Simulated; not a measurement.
# CdAg: a two-dimensional strain map, part 2 of 3

The task, for CdAg: map the energy over biaxial and axial strain.

DFT PBEsol, scalar-relativistic, plane waves, PAW.

### 13 Point p = -0.050, q = 0.025

The input, input.yaml:

```yaml
crystal:
  lattice:
    - [3.1635, 0.0, 0.0]
    - [0.0, 3.1635, 0.0]
    - [0.0, 0.0, 3.41325]
  atoms:
    - { symbol: Cd, position: [0.5, 0.5, 0.5] }
    - { symbol: Ag, position: [0.0, 0.0, 0.0] }
basis:
  ecutwfc: 420
kpoints:
  mp_grid: { grid: [14, 14, 14] }
hamiltonian:
  xc: pbesol
scf:
  occupations: { method: gaussian, width: 0.15 }
output:
  forces: true
  stress: true
  eigenvalues: true
  write_density: true
  write_potential: true
  elf: true
  volumetric_format: npy
```

Command:

```bash
$ dft run input.yaml --threads 1 --pin off --max-ram 2560MiB --backend cpu --events-out ev --progress --plain --runs-dir out
```

What it wrote (excerpt; [...] marks lines left out):

```text
[...]
SCF converged after 6 iterations
Free energy (F): -15706.431995 eV
[...]
E sigma→0 (E₀):  -15706.430258 eV
Entropy (-TS):   -0.003475 eV (-1.738 meV/atom)
Fermi energy:    18.395653 eV
[...]
--- Forces (eV/Å), atoms counted from 1 ---
  atom   1  Cd     0.00000000    -0.00000000     0.00000000
  atom   2  Ag     0.00000000     0.00000000     0.00000000
[...]
--- Stress (GPa, compression-positive) ---
        6.743882       0.000000       0.000000
        0.000000       6.743882       0.000000
        0.000000       0.000000       6.685869
  P = ⅓ Tr σ = 6.7245 GPa (67.245 kbar)
--- Band table (eV; the first three rows and the last of 288) ---
  k-point 0: bands = ["-84.5070", "-74.2084", "-45.5863", "-45.5830", "-45.5830", "-37.7166", "-37.6900", "-37.6900", "8.6326", "8.6870", "8.9439", "9.5112", "9.5112", "9.6599", "12.8391", "13.0476", "13.9663", "13.9663", "14.0249", "22.1168", "24.2714", "24.2714", "27.8567", "30.2887"]
[...]
```

It took 16 s on 1 thread of Arm Neoverse V1, shared host; peak memory 0.43 GiB.

Density in a lattice plane of the grid's cell (edges 3.16 and 3.41 Å, at 0.000 of the third edge), which holds Ag.

Ten even steps from ' ' (0.13 e/Å³) to '@' (21.12 e/Å³):
```
%%%%**==::..                      ..::==**%%
**++==--....                      ....--==++
----::....                          ....::--
......                                  ....
                                            
                                            
                                            
                                            
                                            
                                            
                                            
                                            
                                            
                                            
                                            
......                                  ....
----::....                          ....::--
**++==--....                      ....--==++
%%%%**==::..                      ..::==**%%
@@@@##++--..                      ..--++##@@
```
Columns run along the first of these edges and rows up along the second, over one cell in 22 and 20 even steps from the bottom left corner. Atoms in the plane (fractional): Ag at (0.00, 0.00).

ELF in the same plane.

Ten even steps from ' ' (0.18) to '@' (0.87):
```
@@%%##**++==::..              ..::==++**##%%
####**++==--..                  ..--==++**##
****++==--::..                  ..::--==++**
====----::..                      ..::----==
::::::....                          ....::::
....                                      ..
                                            
                                            
                                            
                                            
                                            
                                            
                                            
....                                      ..
::::::....                          ....::::
====----::..                      ..::----==
****++==--::..                  ..::--==++**
####**++==--..                  ..--==++**##
@@%%##**++==::..              ..::==++**##%%
@@@@%%##++==::..              ..::==++##%%@@
```
Columns run along the first of these edges and rows up along the second, over one cell in 22 and 20 even steps from the bottom left corner. Atoms in the plane (fractional): Ag at (0.00, 0.00).

Both are smooth fields of the valence electrons: close to the nuclei they are not physical.

### 14 Point p = -0.025, q = -0.050

Changes to input.yaml since step 13:

```diff
@@ -2,5 +2,5 @@
   lattice:
-    - [3.1635, 0.0, 0.0]
-    - [0.0, 3.1635, 0.0]
-    - [0.0, 0.0, 3.41325]
+    - [3.24675, 0.0, 0.0]
+    - [0.0, 3.24675, 0.0]
+    - [0.0, 0.0, 3.1635]
   atoms:
@@ -20,5 +20 @@
   eigenvalues: true
-  write_density: true
-  write_potential: true
-  elf: true
-  volumetric_format: npy
```

Command:

```bash
$ dft run input.yaml --threads 1 --pin off --max-ram 2560MiB --backend cpu --events-out ev --progress --plain --runs-dir out
```

What it wrote (excerpt; [...] marks lines left out):

```text
[...]
SCF converged after 6 iterations
Free energy (F): -15706.388380 eV
[...]
E sigma→0 (E₀):  -15706.386070 eV
Entropy (-TS):   -0.004619 eV (-2.310 meV/atom)
Fermi energy:    18.991188 eV
[...]
--- Forces (eV/Å), atoms counted from 1 ---
  atom   1  Cd    -0.00000000    -0.00000000     0.00000000
  atom   2  Ag     0.00000000     0.00000000     0.00000000
[...]
--- Stress (GPa, compression-positive) ---
        9.887417       0.000000       0.000000
        0.000000       9.887417       0.000000
        0.000000       0.000000      10.424997
  P = ⅓ Tr σ = 10.0666 GPa (100.666 kbar)
--- Band table (eV; the first three rows and the last of 288) ---
  k-point 0: bands = ["-83.9855", "-73.7194", "-45.0642", "-45.0642", "-45.0621", "-37.2146", "-37.2146", "-37.2035", "9.1088", "9.1365", "9.3088", "10.0168", "10.0791", "10.0791", "13.4032", "13.4913", "14.4816", "14.5030", "14.5030", "23.8815", "23.8815", "24.6570", "29.7315", "30.2960"]
[...]
```

It took 11 s on 1 thread of Arm Neoverse V1, shared host; peak memory 0.44 GiB.

### 15 p = -0.025, q = 0.000

Changes to input.yaml since step 14:

```diff
@@ -4,3 +4,3 @@
     - [0.0, 3.24675, 0.0]
-    - [0.0, 0.0, 3.1635]
+    - [0.0, 0.0, 3.33]
   atoms:
```

Command:

```bash
$ dft run input.yaml --threads 1 --pin off --max-ram 2560MiB --backend cpu --events-out ev --progress --plain --runs-dir out
```

What it wrote (excerpt; [...] marks lines left out):

```text
[...]
SCF converged after 6 iterations
Free energy (F): -15706.460180 eV
[...]
E sigma→0 (E₀):  -15706.457786 eV
Entropy (-TS):   -0.004788 eV (-2.394 meV/atom)
Fermi energy:    17.777206 eV
[...]
--- Forces (eV/Å), atoms counted from 1 ---
  atom   1  Cd     0.00000000    -0.00000000     0.00000000
  atom   2  Ag    -0.00000000     0.00000000     0.00000000
[...]
--- Stress (GPa, compression-positive) ---
        3.300390       0.000000       0.000000
        0.000000       3.300390       0.000000
        0.000000       0.000000       3.251817
  P = ⅓ Tr σ = 3.2842 GPa (32.842 kbar)
--- Band table (eV; the first three rows and the last of 288) ---
  k-point 0: bands = ["-85.0767", "-74.7590", "-46.1549", "-46.1537", "-46.1537", "-38.2562", "-38.2474", "-38.2474", "8.1629", "8.1856", "8.5301", "8.9767", "8.9767", "9.0259", "12.3918", "12.4619", "13.3888", "13.3888", "13.4094", "22.3585", "23.0761", "23.0761", "27.8258", "28.8989"]
[...]
```

It took 12 s on 1 thread of Arm Neoverse V1, shared host; peak memory 0.45 GiB.

### 16 At p = -0.025, q = 0.050

Changes to input.yaml since step 15:

```diff
@@ -4,3 +4,3 @@
     - [0.0, 3.24675, 0.0]
-    - [0.0, 0.0, 3.33]
+    - [0.0, 0.0, 3.4965]
   atoms:
```

Command:

```bash
$ dft run input.yaml --threads 1 --pin off --max-ram 2560MiB --backend cpu --events-out ev --progress --plain --runs-dir out
```

What it wrote (excerpt; [...] marks lines left out):

```text
[...]
SCF converged after 6 iterations
Free energy (F): -15706.469517 eV
[...]
E sigma→0 (E₀):  -15706.467712 eV
Entropy (-TS):   -0.003610 eV (-1.805 meV/atom)
Fermi energy:    16.685461 eV
[...]
--- Forces (eV/Å), atoms counted from 1 ---
  atom   1  Cd     0.00000000     0.00000000     0.00000000
  atom   2  Ag    -0.00000000     0.00000000     0.00000000
[...]
--- Stress (GPa, compression-positive) ---
       -1.602026       0.000000       0.000000
        0.000000      -1.602026       0.000000
        0.000000       0.000000      -1.578986
  P = ⅓ Tr σ = -1.5943 GPa (-15.943 kbar)
--- Band table (eV; the first three rows and the last of 288) ---
  k-point 0: bands = ["-86.0705", "-75.6919", "-47.1485", "-47.1468", "-47.1468", "-39.1974", "-39.1758", "-39.1758", "7.2596", "7.3204", "7.8329", "7.9886", "7.9886", "8.1049", "11.4111", "11.5774", "12.3974", "12.3974", "12.4575", "20.3577", "22.3536", "22.3536", "25.4145", "27.7942"]
[...]
```

Run time: 13 s. Hardware: 1 thread of Arm Neoverse V1, shared host; peak memory 0.45 GiB.

### 17 Point p = 0.000, q = -0.025

Changes to input.yaml since step 16:

```diff
@@ -2,5 +2,5 @@
   lattice:
-    - [3.24675, 0.0, 0.0]
-    - [0.0, 3.24675, 0.0]
-    - [0.0, 0.0, 3.4965]
+    - [3.33, 0.0, 0.0]
+    - [0.0, 3.33, 0.0]
+    - [0.0, 0.0, 3.24675]
   atoms:
@@ -20 +20,5 @@
   eigenvalues: true
+  write_density: true
+  write_potential: true
+  elf: true
+  volumetric_format: npy
```

Command:

```bash
$ dft run input.yaml --threads 1 --pin off --max-ram 2560MiB --backend cpu --events-out ev --progress --plain --runs-dir out
```

What it wrote (excerpt; [...] marks lines left out):

```text
[...]
SCF converged after 6 iterations
Free energy (F): -15706.470186 eV
[...]
E sigma→0 (E₀):  -15706.467568 eV
Entropy (-TS):   -0.005237 eV (-2.619 meV/atom)
Fermi energy:    17.211357 eV
[...]
--- Forces (eV/Å), atoms counted from 1 ---
  atom   1  Cd    -0.00000000    -0.00000000     0.00000000
  atom   2  Ag    -0.00000000     0.00000000     0.00000000
[...]
--- Stress (GPa, compression-positive) ---
        0.451772       0.000000       0.000000
        0.000000       0.451772       0.000000
        0.000000       0.000000       0.776627
  P = ⅓ Tr σ = 0.5601 GPa (5.601 kbar)
--- Band table (eV; the first three rows and the last of 288) ---
  k-point 0: bands = ["-85.5965", "-75.2520", "-46.6742", "-46.6742", "-46.6730", "-38.7464", "-38.7464", "-38.7376", "7.7040", "7.7311", "8.1628", "8.4516", "8.5003", "8.5003", "11.9086", "11.9791", "12.8601", "12.8824", "12.8824", "21.9787", "21.9787", "22.6969", "26.9921", "27.9593"]
[...]
```

It took 17 s on 1 thread of Arm Neoverse V1, shared host; peak memory 0.44 GiB.

Density in a lattice plane of the grid's cell (edges 3.33 and 3.25 Å, at 0.000 of the third edge), which holds Ag.

Ten even steps from ' ' (0.13 e/Å³) to '@' (21.11 e/Å³):
```
%%%%**==::..                          ..::==**%%
****++--::..                          ..::--++**
==----::..                              ..::----
::::....                                  ....::
                                                
                                                
                                                
                                                
                                                
                                                
                                                
                                                
                                                
                                                
                                                
::::....                                  ....::
==----::..                              ..::----
****++--::..                          ..::--++**
%%%%**==::..                          ..::==**%%
@@@@##++--..                          ..--++##@@
```
Columns run along the first of these edges and rows up along the second, over one cell in 24 and 20 even steps from the bottom left corner. Atoms in the plane (fractional): Ag at (0.00, 0.00).

ELF in the same plane.

Ten even steps from '0' (0.18) to '9' (0.87):
```
987654210000000001245678
876653210000000001235667
665542100000000000124556
544321000000000000012344
332210000000000000001223
111000000000000000000011
000000000000000000000000
000000000000000000000000
000000000000000000000000
000000000000000000000000
000000000000000000000000
000000000000000000000000
000000000000000000000000
111000000000000000000011
332210000000000000001223
544321000000000000012344
665542100000000000124556
876653210000000001235667
987654210000000001245678
998754310000000001345789
```
Columns run along the first of these edges and rows up along the second, over one cell in 24 and 20 even steps from the bottom left corner. Atoms in the plane (fractional): Ag at (0.00, 0.00).

Both are smooth fields of the valence electrons: close to the nuclei they are not physical.

### 18 At p = 0.000, q = 0.025

Changes to input.yaml since step 17:

```diff
@@ -4,3 +4,3 @@
     - [0.0, 3.33, 0.0]
-    - [0.0, 0.0, 3.24675]
+    - [0.0, 0.0, 3.41325]
   atoms:
@@ -20,5 +20 @@
   eigenvalues: true
-  write_density: true
-  write_potential: true
-  elf: true
-  volumetric_format: npy
```

Command:

```bash
$ dft run input.yaml --threads 1 --pin off --max-ram 2560MiB --backend cpu --events-out ev --progress --plain --runs-dir out
```

What it wrote (excerpt; [...] marks lines left out):

```text
[...]
SCF converged after 6 iterations
Free energy (F): -15706.450663 eV
[...]
E sigma→0 (E₀):  -15706.447968 eV
Entropy (-TS):   -0.005390 eV (-2.695 meV/atom)
Fermi energy:    16.127773 eV
[...]
--- Forces (eV/Å), atoms counted from 1 ---
  atom   1  Cd     0.00000000     0.00000000     0.00000000
  atom   2  Ag    -0.00000000     0.00000000     0.00000000
[...]
--- Stress (GPa, compression-positive) ---
       -3.842247       0.000000       0.000000
        0.000000      -3.842247       0.000000
        0.000000       0.000000      -3.718882
  P = ⅓ Tr σ = -3.8011 GPa (-38.011 kbar)
--- Band table (eV; the first three rows and the last of 288) ---
  k-point 0: bands = ["-86.5877", "-76.1863", "-47.6652", "-47.6650", "-47.6650", "-39.6830", "-39.6763", "-39.6763", "6.8269", "6.8503", "7.4678", "7.4974", "7.4974", "7.5356", "11.0017", "11.0583", "11.8823", "11.8823", "11.9030", "20.5975", "21.2620", "21.2620", "25.2793", "26.6530"]
[...]
```

Wall time 12 s (1 thread of Arm Neoverse V1, shared host); peak memory 0.46 GiB.

### 19 Point p = 0.025, q = -0.050

Changes to input.yaml since step 18:

```diff
@@ -2,5 +2,5 @@
   lattice:
-    - [3.33, 0.0, 0.0]
-    - [0.0, 3.33, 0.0]
-    - [0.0, 0.0, 3.41325]
+    - [3.41325, 0.0, 0.0]
+    - [0.0, 3.41325, 0.0]
+    - [0.0, 0.0, 3.1635]
   atoms:
```

Command:

```bash
$ dft run input.yaml --threads 1 --pin off --max-ram 2560MiB --backend cpu --events-out ev --progress --plain --runs-dir out
```

What it wrote (excerpt; [...] marks lines left out):

```text
[...]
SCF converged after 6 iterations
Free energy (F): -15706.462266 eV
[...]
E sigma→0 (E₀):  -15706.459114 eV
Entropy (-TS):   -0.006304 eV (-3.152 meV/atom)
Fermi energy:    16.672400 eV
[...]
--- Forces (eV/Å), atoms counted from 1 ---
  atom   1  Cd     0.00000000    -0.00000000    -0.00000000
  atom   2  Ag     0.00000000     0.00000000     0.00000000
[...]
--- Stress (GPa, compression-positive) ---
       -1.837914      -0.000000      -0.000000
       -0.000000      -1.837914      -0.000000
       -0.000000      -0.000000      -0.907355
  P = ⅓ Tr σ = -1.5277 GPa (-15.277 kbar)
--- Band table (eV; the first three rows and the last of 288) ---
  k-point 0: bands = ["-86.0706", "-75.6931", "-47.1479", "-47.1479", "-47.1460", "-39.1919", "-39.1919", "-39.1681", "7.2387", "7.3360", "7.8348", "7.9329", "8.0757", "8.0757", "11.3843", "11.5998", "12.3703", "12.4426", "12.4426", "20.9719", "20.9719", "23.1326", "25.7056", "26.8739"]
[...]
```

Run time: 13 s. Hardware: 1 thread of Arm Neoverse V1, shared host; peak memory 0.45 GiB.

### 20 Point p = 0.025, q = 0.000

Changes to input.yaml since step 19:

```diff
@@ -4,3 +4,3 @@
     - [0.0, 3.41325, 0.0]
-    - [0.0, 0.0, 3.1635]
+    - [0.0, 0.0, 3.33]
   atoms:
@@ -20 +20,5 @@
   eigenvalues: true
+  write_density: true
+  write_potential: true
+  elf: true
+  volumetric_format: npy
```

Command:

```bash
$ dft run input.yaml --threads 1 --pin off --max-ram 2560MiB --backend cpu --events-out ev --progress --plain --runs-dir out
```

What it wrote (excerpt; [...] marks lines left out):

```text
Warning: RAYON_NUM_THREADS=1 ignored (pool sized by the plan → 1); use --threads N
[...]
[... 4 set-up lines as earlier in the session ...]
[...]
Crystal: 2 atoms, lattice volume = 38.795 Å³
[...]
Entropy (-TS):   -0.006006 eV (-3.003 meV/atom)
Fermi energy:    15.617878 eV
[...]
--- Forces (eV/Å), atoms counted from 1 ---
  atom   1  Cd     0.00000000     0.00000000     0.00000000
  atom   2  Ag    -0.00000000    -0.00000000     0.00000000
[...]
--- Stress (GPa, compression-positive) ---
       -5.554698       0.000000       0.000000
        0.000000      -5.554698       0.000000
        0.000000       0.000000      -5.426752
  P = ⅓ Tr σ = -5.5120 GPa (-55.120 kbar)
--- Band table (eV; the first three rows and the last of 288) ---
[... band rows left out ...]
[...]
```

Run time: 18 s. Hardware: 1 thread of Arm Neoverse V1, shared host; peak memory 0.45 GiB.

Density in a lattice plane of the grid's cell (edges 3.41 and 3.33 Å, at 0.000 of the third edge), which holds Ag.

Ten even steps from '0' (0.11 e/Å³) to '9' (21.11 e/Å³):
```
886421000000000000012468
664311000000000000011346
433210000000000000001233
211100000000000000000111
000000000000000000000000
000000000000000000000000
000000000000000000000000
000000000000000000000000
000000000000000000000000
000000000000000000000000
000000000000000000000000
000000000000000000000000
000000000000000000000000
000000000000000000000000
000000000000000000000000
211100000000000000000111
433210000000000000001233
664311000000000000011346
886421000000000000012468
997531000000000000013579
```
Columns run along the first of these edges and rows up along the second, over one cell in 24 and 20 even steps from the bottom left corner. Atoms in the plane (fractional): Ag at (0.00, 0.00).

ELF in the same plane.

Ten even steps from ' ' (0.17) to '@' (0.87):
```
@@%%##**++==::..                  ..::==++**##%%
####**++==--::..                  ..::--==++**##
****++==--::..                      ..::--==++**
======--::..                          ..::--====
----::::..                              ..::::--
......                                      ....
                                                
                                                
                                                
                                                
                                                
                                                
                                                
......                                      ....
----::::..                              ..::::--
======--::..                          ..::--====
****++==--::..                      ..::--==++**
####**++==--::..                  ..::--==++**##
@@%%##**++==::..                  ..::==++**##%%
@@@@%%##++==--..                  ..--==++##%%@@
```
Columns run along the first of these edges and rows up along the second, over one cell in 24 and 20 even steps from the bottom left corner. Atoms in the plane (fractional): Ag at (0.00, 0.00).

Both are smooth fields of the valence electrons: close to the nuclei they are not physical.

### 21 Point p = 0.025, q = 0.050

Changes to input.yaml since step 20:

```diff
@@ -4,3 +4,3 @@
     - [0.0, 3.41325, 0.0]
-    - [0.0, 0.0, 3.33]
+    - [0.0, 0.0, 3.4965]
   atoms:
@@ -20,5 +20 @@
   eigenvalues: true
-  write_density: true
-  write_potential: true
-  elf: true
-  volumetric_format: npy
```

Command:

```bash
$ dft run input.yaml --threads 1 --pin off --max-ram 2560MiB --backend cpu --events-out ev --progress --plain --runs-dir out
```

What it wrote (excerpt; [...] marks lines left out):

```text
Warning: RAYON_NUM_THREADS=1 ignored (pool sized by the plan → 1); use --threads N
[...]
[... 4 set-up lines as earlier in the session ...]
[...]
Crystal: 2 atoms, lattice volume = 40.735 Å³
[...]
Entropy (-TS):   -0.006331 eV (-3.165 meV/atom)
Fermi energy:    14.645676 eV
[...]
--- Forces (eV/Å), atoms counted from 1 ---
  atom   1  Cd     0.00000000     0.00000000     0.00000000
  atom   2  Ag    -0.00000000     0.00000000     0.00000000
[...]
--- Stress (GPa, compression-positive) ---
       -8.262620       0.000000       0.000000
        0.000000      -8.262620       0.000000
        0.000000       0.000000      -8.020418
  P = ⅓ Tr σ = -8.1819 GPa (-81.819 kbar)
--- Band table (eV; the first three rows and the last of 288) ---
[... band rows left out ...]
[...]
```

Wall time 13 s (1 thread of Arm Neoverse V1, shared host); peak memory 0.47 GiB.

(Part 2 of 3 ends here.)
